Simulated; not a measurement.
**CH4OSeSi: single points with varied inputs**

How do the results and run time of CH4OSeSi respond when the settings are drawn wide?

Program: an electronic-structure code, Gaussian basis. Level of theory: the settings change from run to run. These are calculated values, not measurements.

**1. The relaxed structure**

The geometry comes from an earlier relaxation with PBE0-D4 in a triple-zeta def2 set; it is a stationary point, not always the lowest conformer.

8 atoms, charge 0, spin multiplicity 1.

Atoms are counted from 1 here; the program's logs count them from 0.

Bond lengths: O1–Si2 1.633 Å, O1–H5 0.958 Å, Si2–C3 1.821 Å, Si2–Se4 2.219 Å, Si2–H6 1.477 Å, C3–Se4 2.041 Å, C3–H7 1.085 Å, C3–H8 1.085 Å. Angles: Si2–O1–H5 118.8°, O1–Si2–C3 116.2°, O1–Si2–Se4 122.1°, O1–Si2–H6 111.8°, C3–Si2–Se4 59.7°, C3–Si2–H6 120.8°, Se4–Si2–H6 117.4°, Si2–C3–Se4 69.9°, Si2–C3–H7 119.3°, Si2–C3–H8 121.6°, Se4–C3–H7 111.3°, Se4–C3–H8 111.6°, H7–C3–H8 113.9°, Si2–Se4–C3 50.4°.

**2. SPW92/x2c-TZVPPall**

This run has charge +1, multiplicity 2, atoms shaken by 0.08 Å, a grid of angular degree 23.

The input, in.yaml:

```yaml
crystal:
  periodic: [false, false, false]
  atoms:
    - {symbol: O, position_ang: [-1.543050, 0.572226, -0.345288]}
    - {symbol: Si, position_ang: [-0.054450, 0.518422, -0.037757]}
    - {symbol: C, position_ang: [0.556054, -1.114322, 0.646617]}
    - {symbol: Se, position_ang: [1.400345, -0.781419, -1.364746]}
    - {symbol: H, position_ang: [-1.873755, 1.351766, -1.096770]}
    - {symbol: H, position_ang: [0.556894, 1.917857, 0.410688]}
    - {symbol: H, position_ang: [-0.153199, -1.798528, 0.547418]}
    - {symbol: H, position_ang: [1.359580, -1.140157, 1.271756]}
basis:
  gaussian: {orbitals: x2c-TZVPPall, final_grid: {core_spheres: 8, valence_spheres: 7, degree: 23}}
total_charge: 1
magnetization: {spin_polarized: true, initial_magnetization: 1}
hamiltonian: {xc: {name: SPW92}}
```

Started as:

```bash
> dft run in.yaml --threads 4 --pin off --events-out ev --progress --plain --max-ram 10444MiB
```

The program printed:

```text
Functional definition: SPW92
  name "SPW92"
  cite "Dirac, Proc. Camb. Phil. Soc. 26, 376 (1930) doi:10.1017/S0305004100016108"
  cite "Slater, Phys. Rev. 81, 385 (1951) doi:10.1103/PhysRev.81.385"
  cite "Perdew & Wang, Phys. Rev. B 45, 13244 (1992) doi:10.1103/PhysRevB.45.13244"
  exchange = slater_x
  correlation = pw_c
1248 factors; their error is unknown
mean field evaluation 1: about -76969.4264 eV, gradient 9.2e1 eV
mean field evaluation 2: about -76724.5610 eV, gradient 2.0e2 eV
mean field evaluation 4: about -76983.0707 eV, gradient 6.4e1 eV
mean field evaluation 8: about -77004.9034 eV, gradient 8.2e-1 eV
mean field evaluation 16: about -77004.8725 eV, gradient 3.0e-3 eV
mean field evaluation 32: about -77004.7240 eV, gradient 4.2e0 eV
mean field -77004.87253465 eV, -2829.8768698712 hartree, gradient 4.3e-5 eV, S^2 0.752674; 5 other end points of the search recorded, 0 dependent functions left out
reference -77004.87256377 eV, -2829.8768709414 hartree; 33, 32 occupied and 175, 176 virtual orbitals, 1248 factors
Total energy: -77004.87256377 eV, -2829.8768709414 hartree
Relativity: scalar
```

Wall time 2.6 s (4 threads of Arm Neoverse V1, shared host); peak memory 0.35 GiB.

⟨S²⟩ 0.753.

**3. HSE06/def2-SVP**

This run has atoms shaken by 0.03 Å, density fitting with cc-pVTZ-jkfit, D3(BJ) dispersion.

The input, in.yaml:

```yaml
crystal:
  periodic: [false, false, false]
  atoms:
    - {symbol: O, position_ang: [-1.586308, 0.763947, -0.472826]}
    - {symbol: Si, position_ang: [-0.016078, 0.631144, -0.152464]}
    - {symbol: C, position_ang: [0.492574, -0.989044, 0.576877]}
    - {symbol: Se, position_ang: [1.277986, -0.731609, -1.289383]}
    - {symbol: H, position_ang: [-1.878731, 1.390737, -1.055025]}
    - {symbol: H, position_ang: [0.578995, 1.838150, 0.303959]}
    - {symbol: H, position_ang: [-0.155774, -1.788561, 0.677872]}
    - {symbol: H, position_ang: [1.343018, -1.046835, 1.359073]}
basis:
  gaussian: {orbitals: def2-SVP, fitting: {mean_field: cc-pVTZ-jkfit}}
hamiltonian: {xc: {name: HSE06}, dispersion: d3bj}
output: {forces: true}
```

Launched as before.

The program printed:

```text
Functional definition: HSE06
  name "HSE06"
  cite "Heyd, Scuseria & Ernzerhof, J. Chem. Phys. 118, 8207 (2003) doi:10.1063/1.1564060"
  cite "Krukau, Vydrov, Izmaylov & Scuseria, J. Chem. Phys. 125, 224106 (2006) doi:10.1063/1.2404663"
  cite "Heyd & Scuseria, J. Chem. Phys. 120, 7274 (2004) doi:10.1063/1.1668634"
  cite "Ernzerhof & Perdew, J. Chem. Phys. 109, 3313 (1998) doi:10.1063/1.476928"
  cite "Perdew, Burke & Ernzerhof, Phys. Rev. Lett. 77, 3865 (1996) doi:10.1103/PhysRevLett.77.3865"
  parent pbe
  parameter a = 0.25
  parameter omega = 0.11/bohr
  # The whole range is PBE's own exchange, as in plane waves. The composition of these papers is wPBEh.
  exchange = pbe_x - a*pbe_x_sr(omega) + a*exact_x_sr(omega)
  correlation = pbe_c
606 factors; integrals over basis functions are off by at most 1.3e-1 eV
606 factors; integrals over basis functions are off by at most 1.8e-7 eV
mean field evaluation 1: about -76342.0765 eV, gradient 6.1e1 eV
mean field evaluation 2: about -76327.4851 eV, gradient 9.8e1 eV
mean field evaluation 4: about -76349.5652 eV, gradient 5.0e0 eV
mean field evaluation 8: about -76349.6224 eV, gradient 9.5e-2 eV
mean field -76349.62240130 eV, -2805.7968716152 hartree, gradient 3.9e-5 eV, S^2 0.000000; 0 other end points of the search recorded, 0 dependent functions left out
the calculation of the forces begins
reference -76349.62243279 eV, -2805.7968727721 hartree; 33, 33 occupied and 65, 65 virtual orbitals, 606 factors
Total energy: -76349.75927051 eV, -2805.8019014656 hartree
Atom 0 at    -1.586308     0.763947    -0.472826 Å, force    -0.273229    -2.282210     2.052587 eV/Å
Atom 1 at    -0.016078     0.631144    -0.152464 Å, force     0.801506    -1.430067     0.435157 eV/Å
Atom 2 at     0.492574    -0.989044     0.576877 Å, force     3.126137     2.171238     0.978698 eV/Å
Atom 3 at     1.277986    -0.731609    -1.289383 Å, force     0.223341    -0.485413    -0.297373 eV/Å
Atom 4 at    -1.878731     1.390737    -1.055025 Å, force    -1.318465     2.584320    -2.428197 eV/Å
Atom 5 at     0.578995     1.838150     0.303959 Å, force     0.468546     1.185726     0.437342 eV/Å
Atom 6 at    -0.155774    -1.788561     0.677872 Å, force    -1.720882    -1.957243    -0.027532 eV/Å
Atom 7 at     1.343018    -1.046835     1.359073 Å, force    -1.306953     0.213648    -1.150682 eV/Å
Dipole moment:    -0.229626     0.389952     0.083094 e Å
```

Wall time 1.1 s (4 threads of Arm Neoverse V1, shared host).

Largest force 3.930 eV/Å, dipole 2.21 D.

**4. r2SCAN50/cc-pVDZ**

Options: charge +1, multiplicity 2, restricted open-shell orbitals, atoms shaken by 0.15 Å, D3(BJ) with three-body dispersion.

The input, in.yaml:

```yaml
crystal:
  periodic: [false, false, false]
  atoms:
    - {symbol: O, position_ang: [-1.425735, 0.743457, -0.560607]}
    - {symbol: Si, position_ang: [0.103114, 0.444953, -0.202445]}
    - {symbol: C, position_ang: [0.592182, -0.984639, 0.600301]}
    - {symbol: Se, position_ang: [1.392642, -0.742384, -1.204271]}
    - {symbol: H, position_ang: [-1.854753, 1.485803, -1.046445]}
    - {symbol: H, position_ang: [0.451285, 1.998193, 0.323904]}
    - {symbol: H, position_ang: [-0.353259, -1.554660, 0.626464]}
    - {symbol: H, position_ang: [1.381259, -1.286131, 1.314560]}
basis:
  gaussian: {orbitals: cc-pVDZ}
total_charge: 1
magnetization: {spin_polarized: false, initial_magnetization: 1}
hamiltonian: {xc: {name: r2SCAN50}, dispersion: d3bjatm}
output: {forces: true}
```

Launched as before.

The program printed:

```text
Functional definition: r2SCAN50
  name "r2SCAN50"
  cite "Bursch, Neugebauer, Ehlert & Grimme, J. Chem. Phys. 156, 134105 (2022) doi:10.1063/5.0086040"
  cite "Furness, Kaplan, Ning, Perdew & Sun, J. Phys. Chem. Lett. 11, 8208 (2020) doi:10.1021/acs.jpclett.0c02405"
  cite "Furness, Kaplan, Ning, Perdew & Sun, J. Phys. Chem. Lett. 11, 9248 (2020) doi:10.1021/acs.jpclett.0c03077"
  parent r2scan
  parameter a = 0.5
  parameter k0 = 0.174
  parameter k1 = 0.065
  parameter a1 = 4.9479
  exchange = (1 - a)*r2scan_x(k0 = k0, k1 = k1, a1 = a1) + a*exact_x
  correlation = r2scan_c
942 factors; integrals over basis functions are off by at most 8.8e-4 eV
mean field evaluation 1: about -76351.2419 eV, gradient 7.2e1 eV
mean field evaluation 2: about -76351.2928 eV, gradient 7.2e1 eV
mean field evaluation 4: about -76360.2712 eV, gradient 2.7e1 eV
mean field evaluation 8: about -76362.0581 eV, gradient 6.6e-1 eV
mean field evaluation 16: about -76362.0592 eV, gradient 3.4e-3 eV
mean field evaluation 32: about -76361.8849 eV, gradient 2.8e0 eV
mean field -76362.05916855 eV, -2806.2539143816 hartree, gradient 6.7e-5 eV, S^2 0.750000; 5 other end points of the search recorded, 0 dependent functions left out
the calculation of the forces begins
reference -76362.05917445 eV, -2806.2539145985 hartree; 33, 32 occupied and 60, 61 virtual orbitals, 942 factors
Total energy: -76362.12787325 eV, -2806.2564392325 hartree
Atom 0 at    -1.425735     0.743457    -0.560607 Å, force    -1.910529    -0.318759    -1.204454 eV/Å
Atom 1 at     0.103114     0.444953    -0.202445 Å, force    -4.031849    11.122991     3.594451 eV/Å
Atom 2 at     0.592182    -0.984639     0.600301 Å, force     0.843411    -2.427903     1.288463 eV/Å
Atom 3 at     1.392642    -0.742384    -1.204271 Å, force     3.811542    -4.211030    -3.035642 eV/Å
Atom 4 at    -1.854753     1.485803    -1.046445 Å, force     0.982939    -1.158935     0.812880 eV/Å
Atom 5 at     0.451285     1.998193     0.323904 Å, force     0.549784    -2.531629    -0.921829 eV/Å
Atom 6 at    -0.353259    -1.554660     0.626464 Å, force     0.447653    -0.708754    -0.207698 eV/Å
Atom 7 at     1.381259    -1.286131     1.314560 Å, force    -0.692952     0.234017    -0.326172 eV/Å
Dipole moment:    -0.018924    -0.004988     0.072049 e Å
```

It took 7 s on 4 threads of Arm Neoverse V1, shared host; peak memory 0.32 GiB.

Largest force 12.365 eV/Å.

**5. r2SCAN50/def2-TZVP**

Set apart from the defaults: charge +1, multiplicity 2, restricted open-shell orbitals, atoms shaken by 0.15 Å, high accuracy.

The input, in.yaml:

```yaml
crystal:
  periodic: [false, false, false]
  atoms:
    - {symbol: O, position_ang: [-1.503535, 0.659958, -0.505132]}
    - {symbol: Si, position_ang: [0.050542, 0.753726, -0.150996]}
    - {symbol: C, position_ang: [0.471482, -0.832403, 0.479093]}
    - {symbol: Se, position_ang: [1.100856, -0.991169, -1.156029]}
    - {symbol: H, position_ang: [-2.030889, 1.679672, -0.952940]}
    - {symbol: H, position_ang: [0.792062, 1.890757, 0.322095]}
    - {symbol: H, position_ang: [-0.210393, -1.996453, 0.652422]}
    - {symbol: H, position_ang: [0.993972, -1.038593, 1.051587]}
basis:
  gaussian: {orbitals: def2-TZVP}
total_charge: 1
magnetization: {spin_polarized: false, initial_magnetization: 1}
hamiltonian: {xc: {name: r2SCAN50}}
accuracy: high
```

Launched as before.

The program printed:

```text
Functional definition: r2SCAN50
  name "r2SCAN50"
  cite "Bursch, Neugebauer, Ehlert & Grimme, J. Chem. Phys. 156, 134105 (2022) doi:10.1063/5.0086040"
  cite "Furness, Kaplan, Ning, Perdew & Sun, J. Phys. Chem. Lett. 11, 8208 (2020) doi:10.1021/acs.jpclett.0c02405"
  cite "Furness, Kaplan, Ning, Perdew & Sun, J. Phys. Chem. Lett. 11, 9248 (2020) doi:10.1021/acs.jpclett.0c03077"
  parent r2scan
  parameter a = 0.5
  parameter k0 = 0.174
  parameter k1 = 0.065
  parameter a1 = 4.9479
  exchange = (1 - a)*r2scan_x(k0 = k0, k1 = k1, a1 = a1) + a*exact_x
  correlation = r2scan_c
2957 factors; integrals over basis functions are off by at most 4.5e-9 eV
mean field evaluation 1: about -76345.5050 eV, gradient 8.9e1 eV
mean field evaluation 2: about -76345.6740 eV, gradient 8.9e1 eV
mean field evaluation 4: about -76358.9191 eV, gradient 3.3e1 eV
mean field evaluation 8: about -76361.4283 eV, gradient 1.3e0 eV
mean field evaluation 16: about -76361.4463 eV, gradient 1.5e-2 eV
mean field evaluation 32: about -76361.4463 eV, gradient 1.3e-7 eV
mean field -76361.44634929 eV, -2806.2313936891 hartree, gradient 8.0e-8 eV, S^2 0.750000; 3 other end points of the search recorded, 0 dependent functions left out
reference -76361.44635094 eV, -2806.2313937497 hartree; 33, 32 occupied and 138, 139 virtual orbitals, 2957 factors
Total energy: -76361.44635094 eV, -2806.2313937497 hartree
```

Wall time 30 s (4 threads of Arm Neoverse V1, shared host); peak memory 1.2 GiB.

**6. r2SCAN50/def2-mTZVP**

Set apart from the defaults: a point charge of 0.50 e beside it.

The input, in.yaml:

```yaml
crystal:
  periodic: [false, false, false]
  atoms:
    - {symbol: O, position_ang: [-1.593024, 0.739828, -0.456828]}
    - {symbol: Si, position_ang: [-0.000605, 0.592345, -0.124408]}
    - {symbol: C, position_ang: [0.527487, -0.997835, 0.589902]}
    - {symbol: Se, position_ang: [1.322460, -0.767839, -1.275720]}
    - {symbol: H, position_ang: [-1.870421, 1.386269, -1.107507]}
    - {symbol: H, position_ang: [0.580800, 1.865255, 0.349114]}
    - {symbol: H, position_ang: [-0.174647, -1.824803, 0.620237]}
    - {symbol: H, position_ang: [1.300050, -1.050320, 1.349409]}
basis:
  gaussian: {orbitals: def2-mTZVP, point_charges: [{charge: 0.50, position_ang: [4.354, -0.721, 0.656]}]}
hamiltonian: {xc: {name: r2SCAN50}}
output: {forces: true}
```

The command is unchanged.

The program printed:

```text
Functional definition: r2SCAN50
  name "r2SCAN50"
  cite "Bursch, Neugebauer, Ehlert & Grimme, J. Chem. Phys. 156, 134105 (2022) doi:10.1063/5.0086040"
  cite "Furness, Kaplan, Ning, Perdew & Sun, J. Phys. Chem. Lett. 11, 8208 (2020) doi:10.1021/acs.jpclett.0c02405"
  cite "Furness, Kaplan, Ning, Perdew & Sun, J. Phys. Chem. Lett. 11, 9248 (2020) doi:10.1021/acs.jpclett.0c03077"
  parent r2scan
  parameter a = 0.5
  parameter k0 = 0.174
  parameter k1 = 0.065
  parameter a1 = 4.9479
  exchange = (1 - a)*r2scan_x(k0 = k0, k1 = k1, a1 = a1) + a*exact_x
  correlation = r2scan_c
1038 factors; integrals over basis functions are off by at most 1.2e-3 eV
mean field evaluation 1: about -76369.7704 eV, gradient 5.2e1 eV
mean field evaluation 2: about -76368.2557 eV, gradient 5.8e1 eV
mean field evaluation 4: about -76374.8502 eV, gradient 2.1e0 eV
mean field evaluation 8: about -76374.8895 eV, gradient 1.8e-1 eV
mean field evaluation 16: about -76374.8896 eV, gradient 3.8e-5 eV
mean field -76374.88957314 eV, -2806.7254230536 hartree, gradient 3.8e-5 eV, S^2 0.000000; 0 other end points of the search recorded, 0 dependent functions left out
the calculation of the forces begins
reference -76374.88957953 eV, -2806.7254232883 hartree; 33, 33 occupied and 80, 80 virtual orbitals, 1038 factors
Total energy: -76374.88957953 eV, -2806.7254232883 hartree
Atom 0 at    -1.593024     0.739828    -0.456828 Å, force     0.605419     0.128426    -0.189624 eV/Å
Atom 1 at    -0.000605     0.592345    -0.124408 Å, force    -0.580628     0.299401     0.136312 eV/Å
Atom 2 at     0.527487    -0.997835     0.589902 Å, force     0.054998    -0.114312    -0.032229 eV/Å
Atom 3 at     1.322460    -0.767839    -1.275720 Å, force     0.101540    -0.057679     0.206208 eV/Å
Atom 4 at    -1.870421     1.386269    -1.107507 Å, force     0.045199    -0.243159     0.244674 eV/Å
Atom 5 at     0.580800     1.865255     0.349114 Å, force    -0.041135    -0.247282    -0.088596 eV/Å
Atom 6 at    -0.174647    -1.824803     0.620237 Å, force     0.244577     0.242373     0.006397 eV/Å
Atom 7 at     1.300050    -1.050320     1.349409 Å, force    -0.337973    -0.012567    -0.148906 eV/Å
Dipole moment:    -0.430374     0.421222     0.106149 e Å
```

It took 2.9 s on 4 threads of Arm Neoverse V1, shared host; peak memory 0.26 GiB.

Largest force 0.667 eV/Å, dipole 2.94 D.

(Part 1 of 2 ends here.)
